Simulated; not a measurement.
# AgWS4: a trial structure relaxed, part 3 of 3

Where does this trial cell of AgWS4 go when cell and atoms are let free?

DFT PBE, scalar-relativistic, plane waves, PAW.

### 4 Full relaxation

The end of the coarse run is made exact in the group found at a tolerance of 0.06 Å and reduced to its primitive cell.

The input, input.yaml:

```yaml
crystal:
  lattice:
    - [0.0, 3.657119968, 3.657119968]
    - [3.657119968, 0.0, 3.657119968]
    - [3.657119968, 3.657119968, 0.0]
  atoms:
    - { symbol: Ag, position: [0.0, 0.0, 0.0] }
    - { symbol: W, position: [0.25, 0.25, 0.25] }
    - { symbol: S, position: [0.6241983045, 0.6241983045, 0.1274050865] }
    - { symbol: S, position: [0.6241983045, 0.1274050865, 0.6241983045] }
    - { symbol: S, position: [0.1274050865, 0.6241983045, 0.6241983045] }
    - { symbol: S, position: [0.6241983045, 0.6241983045, 0.6241983045] }
basis:
  ecutwfc: 420
kpoints:
  mp_grid: { grid: [10, 10, 10] }
hamiltonian:
  xc: pbe
scf:
  occupations: { method: gaussian, width: 0.1 }
output:
  forces: true
  stress: true
  eigenvalues: true
relax:
  adjacent_minimum: "off"
  f_tol: 0.01
  max_steps: 80
  cell: { stress_tol: 0.05 }
```

Started as:

```console
$ dft run input.yaml --threads 1 --pin off --max-ram 2048MiB --backend cpu --events-out ev --progress --plain --runs-dir out
```

Output:

```text
Warning: RAYON_NUM_THREADS=1 ignored (pool sized by the plan → 1); use --threads N
Engine: dft, x86_64-unknown-linux-gnu
Pseudopotentials: kind: paw
Pseudopotential: Ag, paw, valence charge 19, recommended cutoff 420 eV (normal), Ag.paw
Pseudopotential: W, paw, valence charge 14, recommended cutoff 420 eV (normal), W.paw
Pseudopotential: S, paw, valence charge 6, recommended cutoff 420 eV (normal), S.paw
Functional definition: PBE
  parameter kappa = 0.804
  parameter beta = 0.06672455060314922
  exchange = pbe_x(kappa = kappa, mu = beta*pi^2/3)
  correlation = pbe_c(beta = beta)
Crystal: 6 atoms, lattice volume = 97.824 Å³
Basis set: ecut = 420 eV, 1917 PW (Γ), exchange–correlation on 72×72×72 points (8 copies of the dense FFT grid, shifted against one another)
Bands: 35, of which v1, the nominal top of the filled ones, is band 29 counted from 1 (28 counted from 0)
Symmetry: 24 space group operations
Space group: F-43m (ITA 216), of the structure as read, at distance tolerance 4.6e-5 Å
k-points: 47 of 1000 (time reversal used)
Non-local potential: Ag, projectors of the file, l = 0: 3, l = 1: 2, l = 2: 2, l = 3: 1
Non-local potential: W, projectors of the file, l = 0: 3, l = 1: 2, l = 2: 2, l = 3: 1
Non-local potential: S, projectors of the file, l = 0: 2, l = 1: 2, l = 2: 2
PAW form: soft (Blöchl's): semilocal exchange-correlation on the pseudo side does not see the compensation charge
PAW one-centre angular grid: Ag, 590 points (default); XC on 64 Gauss nodes
PAW one-centre angular grid: W, 590 points (default); XC on 64 Gauss nodes
PAW one-centre angular grid: S, 110 points (default); XC on 64 Gauss nodes
Initial density: superposition of atomic densities (neutral atoms: chi_scale 0, normalization atom), corrected by the library's trained network
Initial wavefunctions: pseudopotential atomic-orbital guess
Functional: x = pbe(κ = 0.804, μ = 0.2195149727645171), c = pbe(β = 0.06672455060314922)
SCF iter   1: F=—  HF=-21575.023622 eV  |F-HF|=—  |Δ(HF+E_count)|=         —  Δρ=5.73e-3  dr2=4.77e-2  ethr=1.77e-3  ⟨swp⟩=5.3  Hψ=6449  notcnv=0
preconditioner: auto → Kerker (q_TF=auto, 2.493 Å⁻¹)  [metal: Δε(μ)=0.022 eV  Ē_g=7.020 eV  σ=0.100 eV  W_gap=0.12  n_scr=26 (ndim 8)  ℏωp=24.0 eV  f_vac=0.000  D(μ)=8.06/eV (n_scr^D=112)]
SCF iter   2: F=—  HF=-21575.017865 eV  |F-HF|=—  |Δ(HF+E_count)|=   5.76e-3  Δρ=3.30e-3  dr2=1.79e-2  ethr=8.37e-5  ⟨swp⟩=1.0  Hψ=2021  notcnv=0
SCF iter   3: F=—  HF=-21575.014660 eV  |F-HF|=—  |Δ(HF+E_count)|=   3.21e-3  Δρ=6.22e-4  dr2=2.54e-4  ethr=3.13e-5  ⟨swp⟩=2.1  Hψ=2466  notcnv=0
SCF iter   4: F=—  HF=-21575.014636 eV  |F-HF|=—  |Δ(HF+E_count)|=   2.40e-5  Δρ=2.68e-4  dr2=4.06e-5  ethr=4.46e-7  ⟨swp⟩=2.0  Hψ=2682  notcnv=0
SCF iter   5: F=—  HF=-21575.014677 eV  |F-HF|=—  |Δ(HF+E_count)|=   4.17e-5  Δρ=4.93e-5  dr2=5.81e-6  ethr=7.13e-8  ⟨swp⟩=2.1  Hψ=2035  notcnv=0
SCF iter   6: F=-21575.014677 eV  HF=-21575.014677 eV  |F-HF|=6.94e-9  |Δ(HF+E_count)|=   8.03e-7  Δρ=7.36e-6  dr2=4.81e-8  ethr=1.75e-10  ⟨swp⟩=5.0  Hψ=7625  notcnv=0
SCF 1 converged in 6 iterations: F = -21575.014677 eV  dr2 = 4.81e-8
relax step   1: F+E_penalty+E_count = -21575.01467667 eV  Δ(F+E_penalty+E_count) = +0.000e0 eV  max|allowed force component| = 2.424e-2 eV/Å  Δτ_max = 0.0000 Å  P = -0.167 GPa  Ω = 97.824 Å³  (6 SCF iters, dr2 threshold 1.00e-7 eV, accepted)
Crystal: 6 atoms, lattice volume = 97.658 Å³
Initial density: handed on by an earlier stage of this run
Initial wavefunctions: those handed on with the density
iter 1 solved again at ethr=1.78e-7 eV; its pass at ethr=3.10e-3 eV (dr2=1.02e-4 eV) is discarded
SCF iter   1: F=—  HF=-21575.014936 eV  |F-HF|=—  |Δ(HF+E_count)|=         —  Δρ=1.84e-4  dr2=1.01e-4  ethr=1.78e-7  ⟨swp⟩=2.0  Hψ=7116  notcnv=0
preconditioner: auto → Kerker (q_TF=auto, 2.494 Å⁻¹)  [metal: Δε(μ)=0.030 eV  Ē_g=7.008 eV  σ=0.100 eV  W_gap=0.17  n_scr=26 (ndim 8)  ℏωp=24.1 eV  f_vac=0.000  D(μ)=8.20/eV (n_scr^D=112)]
SCF iter   2: F=—  HF=-21575.014941 eV  |F-HF|=—  |Δ(HF+E_count)|=   4.59e-6  Δρ=9.54e-5  dr2=2.80e-5  ethr=1.76e-7  ⟨swp⟩=1.0  Hψ=1645  notcnv=0
SCF iter   3: F=—  HF=-21575.014962 eV  |F-HF|=—  |Δ(HF+E_count)|=   2.09e-5  Δρ=1.32e-5  dr2=2.84e-7  ethr=4.91e-8  ⟨swp⟩=1.0  Hψ=1650  notcnv=0
iter 4 did not close the SCF: its close was put off for the readings that it lacked (scf_convergence_deferred on its scf_iter line)
SCF iter   4: F=-21575.014962 eV  HF=-21575.014962 eV  |F-HF|=2.84e-8  |Δ(HF+E_count)|=   5.73e-8  Δρ=4.67e-6  dr2=3.99e-8  ethr=4.99e-10  ⟨swp⟩=2.0  Hψ=2715  notcnv=0
iter 5 did not close the SCF: its close was put off for the readings that it lacked (scf_convergence_deferred on its scf_iter line)
SCF iter   5: F=-21575.014962 eV  HF=-21575.014962 eV  |F-HF|=1.78e-9  |Δ(HF+E_count)|=   6.07e-9  Δρ=1.33e-6  dr2=2.66e-9  ethr=7.00e-11  ⟨swp⟩=2.5  Hψ=2422  notcnv=0
SCF iter   6: F=-21575.014962 eV  HF=-21575.014962 eV  |F-HF|=2.91e-11  |Δ(HF+E_count)|=  1.86e-10  Δρ=2.44e-7  dr2=5.16e-11  ethr=4.67e-12  ⟨swp⟩=1.7  Hψ=4109  notcnv=0
SCF 2 converged in 6 iterations: F = -21575.014962 eV  dr2 = 5.16e-11
relax step   2: F+E_penalty+E_count = -21575.01496182 eV  Δ(F+E_penalty+E_count) = -2.852e-4 eV  max|allowed force component| = 1.410e-2 eV/Å  Δτ_max = 0.0012 Å  P = -0.012 GPa  Ω = 97.658 Å³  energy of the carried Pulay correction = +2.618e-5 eV  (6 SCF iters, dr2 threshold 6.97e-8 eV, accepted)
Crystal: 6 atoms, lattice volume = 97.642 Å³
iter 1 solved again at ethr=1.15e-8 eV; its pass at ethr=3.10e-3 eV (dr2=6.55e-6 eV) is discarded
SCF iter   1: F=—  HF=-21575.015021 eV  |F-HF|=—  |Δ(HF+E_count)|=         —  Δρ=7.49e-5  dr2=4.91e-6  ethr=1.15e-8  ⟨swp⟩=2.6  Hψ=6803  notcnv=0
preconditioner: auto → Kerker (q_TF=auto, 2.494 Å⁻¹)  [metal: Δε(μ)=0.028 eV  Ē_g=7.010 eV  σ=0.100 eV  W_gap=0.16  n_scr=26 (ndim 8)  ℏωp=24.1 eV  f_vac=0.000  D(μ)=8.22/eV (n_scr^D=112)]
SCF iter   2: F=—  HF=-21575.015051 eV  |F-HF|=—  |Δ(HF+E_count)|=   3.08e-5  Δρ=4.27e-5  dr2=1.62e-6  ethr=8.61e-9  ⟨swp⟩=1.0  Hψ=1645  notcnv=0
SCF iter   3: F=—  HF=-21575.015051 eV  |F-HF|=—  |Δ(HF+E_count)|=   1.01e-7  Δρ=6.41e-6  dr2=7.26e-8  ethr=2.85e-9  ⟨swp⟩=2.4  Hψ=2415  notcnv=0
iter 4 did not close the SCF: its close was put off for the readings that it lacked (scf_convergence_deferred on its scf_iter line)
SCF iter   4: F=-21575.015051 eV  HF=-21575.015051 eV  |F-HF|=2.70e-9  |Δ(HF+E_count)|=   1.10e-8  Δρ=2.50e-6  dr2=6.43e-9  ethr=1.27e-10  ⟨swp⟩=2.1  Hψ=2378  notcnv=0
iter 5 did not close the SCF: its close was put off for the readings that it lacked (scf_convergence_deferred on its scf_iter line)
SCF iter   5: F=-21575.015051 eV  HF=-21575.015051 eV  |F-HF|=2.51e-10  |Δ(HF+E_count)|=   1.06e-9  Δρ=7.75e-7  dr2=4.47e-10  ethr=1.13e-11  ⟨swp⟩=2.1  Hψ=2820  notcnv=0
SCF iter   6: F=-21575.015051 eV  HF=-21575.015051 eV  |F-HF|=3.64e-12  |Δ(HF+E_count)|=  4.73e-11  Δρ=1.45e-7  dr2=1.88e-11  ethr=1.00e-12  ⟨swp⟩=1.1  Hψ=4946  notcnv=0
SCF 3 converged in 6 iterations: F = -21575.015051 eV  dr2 = 1.88e-11
relax step   3: F+E_penalty+E_count = -21575.01505127 eV  Δ(F+E_penalty+E_count) = -8.945e-5 eV  max|allowed force component| = 6.863e-4 eV/Å  Δτ_max = 0.0017 Å  P = +0.007 GPa  Ω = 97.642 Å³  energy of the carried Pulay correction = +2.866e-5 eV  (6 SCF iters, dr2 threshold 1.24e-8 eV, accepted)
Initial wavefunctions: pseudopotential atomic-orbital guess (no wavefunctions were taken with the density)
iter 1 solved again at ethr=4.12e-7 eV; its pass at ethr=3.10e-3 eV (dr2=2.35e-4 eV) is discarded
SCF iter   1: F=—  HF=-21575.015008 eV  |F-HF|=—  |Δ(HF+E_count)|=         —  Δρ=3.11e-6  dr2=2.00e-9  ethr=4.12e-7  ⟨swp⟩=3.0  Hψ=10169  notcnv=0
eigensolver tolerance schedule: the retry pair's looser diagonalisation over-reported the residual by 117296.97 of it (diagonalisation noise at an unbounded share of the residual, at the tolerance the schedule requests for it); recorded, not acted on — ethr = c·dr2/N_el stays at c = 1.0e-1
preconditioner: auto → Kerker (q_TF=auto, 2.494 Å⁻¹)  [metal: Δε(μ)=0.029 eV  Ē_g=7.010 eV  σ=0.100 eV  W_gap=0.16  n_scr=26 (ndim 8)  ℏωp=24.1 eV  f_vac=0.000  D(μ)=8.22/eV (n_scr^D=112)]
SCF iter   2: F=—  HF=-21575.015021 eV  |F-HF|=—  |Δ(HF+E_count)|=   1.37e-5  Δρ=1.55e-6  dr2=4.20e-10  ethr=3.52e-12  ⟨swp⟩=3.9  Hψ=4584  notcnv=0
SCF iter   3: F=—  HF=-21575.015021 eV  |F-HF|=—  |Δ(HF+E_count)|=  2.18e-10  Δρ=6.67e-7  dr2=8.98e-11  ethr=1.00e-12  ⟨swp⟩=1.6  Hψ=2384  notcnv=0
iter 4 did not close the SCF: its close was put off for the readings that it lacked (scf_convergence_deferred on its scf_iter line)
SCF iter   4: F=-21575.015021 eV  HF=-21575.015021 eV  |F-HF|=0.00e0  |Δ(HF+E_count)|=  5.09e-11  Δρ=1.48e-7  dr2=5.99e-12  ethr=1.00e-12  ⟨swp⟩=1.0  Hψ=1645  notcnv=0
iter 5 did not close the SCF: its close was put off for the readings that it lacked (scf_convergence_deferred on its scf_iter line)
SCF iter   5: F=-21575.015021 eV  HF=-21575.015021 eV  |F-HF|=3.64e-12  |Δ(HF+E_count)|=  3.64e-12  Δρ=2.06e-8  dr2=2.40e-13  ethr=1.00e-12  ⟨swp⟩=1.0  Hψ=1645  notcnv=0
iter 6 did not close the SCF: its close was put off for the readings that it lacked (scf_convergence_deferred on its scf_iter line)
SCF iter   6: F=-21575.015021 eV  HF=-21575.015021 eV  |F-HF|=3.64e-12  |Δ(HF+E_count)|=    0.00e0  Δρ=4.36e-9  dr2=2.34e-14  ethr=1.00e-12  ⟨swp⟩=1.0  Hψ=1645  notcnv=0
iter 7 did not close the SCF: its close was put off for the readings that it lacked (scf_convergence_deferred on its scf_iter line)
SCF iter   7: F=-21575.015021 eV  HF=-21575.015021 eV  |F-HF|=0.00e0  |Δ(HF+E_count)|=  3.64e-12  Δρ=1.18e-9  dr2=1.82e-15  ethr=1.00e-12  ⟨swp⟩=1.0  Hψ=1645  notcnv=0
SCF iter   8: F=-21575.015021 eV  HF=-21575.015021 eV  |F-HF|=3.64e-12  |Δ(HF+E_count)|=  3.64e-12  Δρ=2.69e-10  dr2=5.77e-17  ethr=1.00e-12  ⟨swp⟩=1.0  Hψ=3478  notcnv=0
SCF 4 converged in 8 iterations: F = -21575.015021 eV  dr2 = 5.77e-17
relax step   4: F+E_penalty+E_count = -21575.01502145 eV  Δ(F+E_penalty+E_count) = +2.982e-5 eV  max|allowed force component| = 6.852e-4 eV/Å  Δτ_max = 0.0000 Å  P = +0.007 GPa  Ω = 97.642 Å³  stress off target by 7.35e-3 GPa  SCF on the basis re-selected at this cell (its energy is not comparable with the rows above)  (8 SCF iters)
basis re-selected at this cell: Δ(F+E_penalty+E_count) = +2.982e-5 eV, ΔP = +0.000 GPa vs the last step (what re-selecting the basis moved, of the pressure what is left beyond the Pulay correction that the steps carried, after the strain that the cell walked since its last selection, with what the two solves' SCF thresholds leave and, on support functions, any second-order correction that the steps lacked; it is no measure of the basis error at this ecutwfc). This SCF's stress stands 7.35e-3 GPa from its target on what of the cell is left free (relax.cell.stress_tol is 5.00e-2 GPa) and its largest allowed force component is 6.85e-4 eV/Å (relax.f_tol is 1.00e-2 eV/Å): within both
SCF converged after 8 iterations
Free energy (F): -21575.015021 eV
Harris-Foulkes:  -21575.015021 eV  (|F-HF|=3.64e-12)
Internal energy: -21574.973935 eV  (E = F + TS)
E sigma→0 (E₀):  -21574.994478 eV
Entropy (-TS):   -0.041087 eV (-6.848 meV/atom)
Fermi energy:    13.296918 eV
--- Per-component energies (eV) ---
  E_band       = -380.099318
  E_kinetic    = 1395.912754
  E_local      = -4071.436409  (includes V_loc(G=0)·N_el)
  E_nonlocal   = 203.215707
  E_hartree    = 1733.533592
  E_xc         = -834.437542
  E_vxc        = -816.232421  (∫ρ·V_xc dr)
  E_paw        = -14866.593497  (= ΣΔE_a)
  E_vpaw       = -558.626393  (= ΣTr[D̂ρ^β])
  E_aug_tail   = 0.000259  (compensation charges beyond the density's cutoff)
  E_ewald      = -5135.168798
  E_smearing   = -0.041087  (= −TS)
  E_closure    = -0.000000  (closes the sum)
  Σ components = -21575.015021   (vs F -21575.015021, Δ=0.00e0)
--- Forces (eV/Å), atoms counted from 1 ---
  atom   1  Ag     0.00000000    -0.00000000     0.00000000
  atom   2  W     -0.00000000     0.00000000     0.00000000
  atom   3  S      0.00068520     0.00068520    -0.00068520
  atom   4  S      0.00068520    -0.00068520     0.00068520
  atom   5  S     -0.00068520     0.00068520     0.00068520
  atom   6  S     -0.00068520    -0.00068520    -0.00068520
  max |Σ_I F_I| component: 5.50e-17 eV/Å
--- Stress (GPa, compression-positive) ---
        0.007354       0.000000       0.000000
        0.000000       0.007354       0.000000
        0.000000       0.000000       0.007354
  P = ⅓ Tr σ = 0.0074 GPa (0.074 kbar)
--- Band table (eV; the first three rows and the last of 47) ---
  k-point 0: bands = ["-78.4655", "-61.4973", "-41.9606", "-41.9606", "-41.9606", "-25.6703", "-25.6703", "-25.6703", "-4.0761", "0.9953", "0.9953", "0.9953", "3.8703", "6.1604", "6.1604", "6.1604", "6.9683", "6.9683", "9.3206", "9.3206", "9.3206", "10.1710", "10.1710", "10.4537", "13.4600", "13.4600", "13.4600", "14.3171", "14.3171", "14.3171", "14.5663", "14.5663", "15.5443", "15.5443", "15.5443"]
  k-point 1: bands = ["-78.4655", "-61.4973", "-41.9606", "-41.9606", "-41.9606", "-25.6704", "-25.6703", "-25.6703", "-4.0189", "0.7017", "0.9717", "0.9717", "4.1600", "6.1667", "6.2342", "6.2342", "7.0442", "7.0442", "9.2932", "9.2932", "9.3031", "10.1435", "10.1435", "10.7270", "13.1453", "13.2579", "13.2579", "14.0909", "14.0909", "14.3254", "14.5149", "14.5149", "15.2659", "15.7921", "15.8013"]
  k-point 2: bands = ["-78.4655", "-61.4973", "-41.9606", "-41.9606", "-41.9606", "-25.6707", "-25.6703", "-25.6703", "-3.8533", "0.0746", "0.9120", "0.9120", "4.6574", "6.3778", "6.4169", "6.4169", "7.2835", "7.2835", "9.2106", "9.2106", "9.2254", "10.0826", "10.0826", "11.4449", "12.5570", "12.6260", "12.6260", "13.9809", "13.9809", "14.2004", "14.2287", "14.2287", "14.3473", "15.6925", "15.8110"]
  k-point 46: bands = ["-78.4655", "-61.4973", "-41.9606", "-41.9606", "-41.9605", "-25.6711", "-25.6709", "-25.6706", "-2.4529", "-2.1876", "0.5096", "0.5564", "6.4097", "6.5901", "7.2921", "7.3849", "8.5969", "8.8224", "8.8247", "8.9451", "9.0176", "9.8849", "10.0230", "10.1656", "10.7393", "11.7365", "12.4265", "12.8406", "12.9531", "13.3236", "13.6532", "14.2163", "14.5810", "15.0044", "16.0071"]
--- Relaxed structure (3 steps of the walk, 3 accepted, 1 SCFs on fresh bases) ---
  F+E_penalty+E_count = -21575.01502145 eV   max|allowed force component| = 6.852e-4 eV/Å   (the final SCF, on the basis selected at the relaxed cell)
  cell:  # Å, volume = 97.6423 Å³
    - [-3.0572232197373546e-33, 3.6548478960586714, 3.6548478960586714]
    - [3.6548478960586714, -2.751500897763619e-33, 3.6548478960586714]
    - [3.6548478960586714, 3.6548478960586714, -9.273577099869975e-33]
  atoms:
    - { symbol: Ag, position: [4.446950805438272e-20, 9.882112900976216e-21, -3.4587395153407876e-20] }
    - { symbol: W, position: [0.25000000000000006, 0.25000000000000006, 0.25000000000000006] }
    - { symbol: S, position: [0.6239661540297565, 0.6239661540297565, 0.12810153791073087] }
    - { symbol: S, position: [0.6239661540297565, 0.12810153791073087, 0.6239661540297565] }
    - { symbol: S, position: [0.12810153791073087, 0.6239661540297565, 0.6239661540297565] }
    - { symbol: S, position: [0.6239661540297565, 0.6239661540297565, 0.6239661540297565] }
```

Run time: 45 s. Hardware: 1 thread of AMD EPYC 7R13 (Zen 3), shared host; peak memory 0.49 GiB.

The steps of the relaxation:

```
step  E - E(step 1) (eV/cell)  largest force component (eV/Å)  pressure (GPa)  volume (Å³)
   1                   0.0000                          0.0242           -0.17        97.82
   2                  -0.0003                          0.0141           -0.01        97.66
   3                  -0.0004                          0.0007            0.01        97.64
   4                  -0.0003                          0.0007            0.01        97.64
```

Step 1 is the start. Step 4 repeats the geometry before it on a plane-wave basis chosen anew for that cell, so its energy need not be comparable with the rows above.

Lengths and angles in the start's conventional setting:

|  | before | after | change |
| --- | --- | --- | --- |
| a (Å) | 7.314 | 7.310 | -0.1 % |
| b (Å) | 7.314 | 7.310 | -0.1 % |
| c (Å) | 7.314 | 7.310 | -0.1 % |
| volume (Å³/atom) | 16.30 | 16.27 | -0.2 % |
| shortest distance (Å) | 2.569 | 2.563 | -0.2 % |
| space group (0.01 Å) | F-43m | F-43m | same |

The run keeps the 24 symmetry operations of the start, so it could not have lowered the symmetry.

### 5 Changing settings: occupations.method methfessel_paxton, occupations.width 0.15

The input, input.yaml:

```yaml
crystal:
  lattice:
    - [0.0, 3.6548478961, 3.6548478961]
    - [3.6548478961, 0.0, 3.6548478961]
    - [3.6548478961, 3.6548478961, 0.0]
  atoms:
    - { symbol: Ag, position: [0.0, 0.0, 0.0] }
    - { symbol: W, position: [0.25, 0.25, 0.25] }
    - { symbol: S, position: [0.623966154, 0.623966154, 0.1281015379] }
    - { symbol: S, position: [0.623966154, 0.1281015379, 0.623966154] }
    - { symbol: S, position: [0.1281015379, 0.623966154, 0.623966154] }
    - { symbol: S, position: [0.623966154, 0.623966154, 0.623966154] }
basis:
  ecutwfc: 420
kpoints:
  mp_grid: { grid: [10, 10, 10] }
hamiltonian:
  xc: pbe
scf:
  occupations: { method: methfessel_paxton, width: 0.15 }
output:
  forces: true
  eigenvalues: true
  stress: true
```

Started as:

```console
$ dft run input.yaml --threads 1 --pin off --max-ram 2048MiB --backend cpu --events-out ev --progress --plain --runs-dir out
```

Output (excerpt; [...] marks lines left out):

```text
Warning: RAYON_NUM_THREADS=1 ignored (pool sized by the plan → 1); use --threads N
[...]
[... 5 set-up lines as earlier in the session ...]
[...]
Crystal: 6 atoms, lattice volume = 97.642 Å³
[...]
  atom   3  S      0.00063486     0.00063486    -0.00063486
  atom   4  S      0.00063486    -0.00063486     0.00063486
  atom   5  S     -0.00063486     0.00063486     0.00063486
  atom   6  S     -0.00063486    -0.00063486    -0.00063486
[...]
--- Stress (GPa, compression-positive) ---
       -0.026868      -0.000000       0.000000
        0.000000      -0.026868      -0.000000
        0.000000      -0.000000      -0.026868
  P = ⅓ Tr σ = -0.0269 GPa (-0.269 kbar)
--- Band table (eV; the first three rows and the last of 47) ---
[...]
```

Wall time 8.9 s (1 thread of AMD EPYC 7R13 (Zen 3), shared host); peak memory 0.47 GiB.

```
    run     ending       energy change  pressure (GPa)  gap (eV)  force (eV/Å)  cycles   time
 step 4  converged                   0             0.0      0.00          0.00       -   45 s
variant  converged  0.0 meV/atom (σ→0)             0.0      0.00          0.00       6  8.9 s
```

Changing the smearing leaves the energy as it was (0.0 meV/atom).

### 6 Outcome

This closing draws on all 3 parts. Changes of volume or cell count from the first structure of part 1.

```
                              quantity                                                                      value
symmetry at the end (tolerance 0.05 Å)                                                space group F-43m (No. 216)
                     conventional cell  a = 7.310 Å, b = 7.310 Å, c = 7.310 Å, α = 90.00°, β = 90.00°, γ = 90.00°
                                volume                                                              16.27 Å³/atom
              energy over the elements                                                              +1.44 eV/atom
                       gap on the mesh                                                               none (metal)
```

The space group F-43m (No. 216) is kept, and the volume per atom shrinks by 30.8 % from the first guess. With a positive formation energy it can't be a ground state. No finished test with a distortion of lower symmetry is shown, so the end may be a saddle point. Spin-orbit coupling is left out for W. The final runs have no spin polarisation, so no magnetic state was tried and one may lie lower.
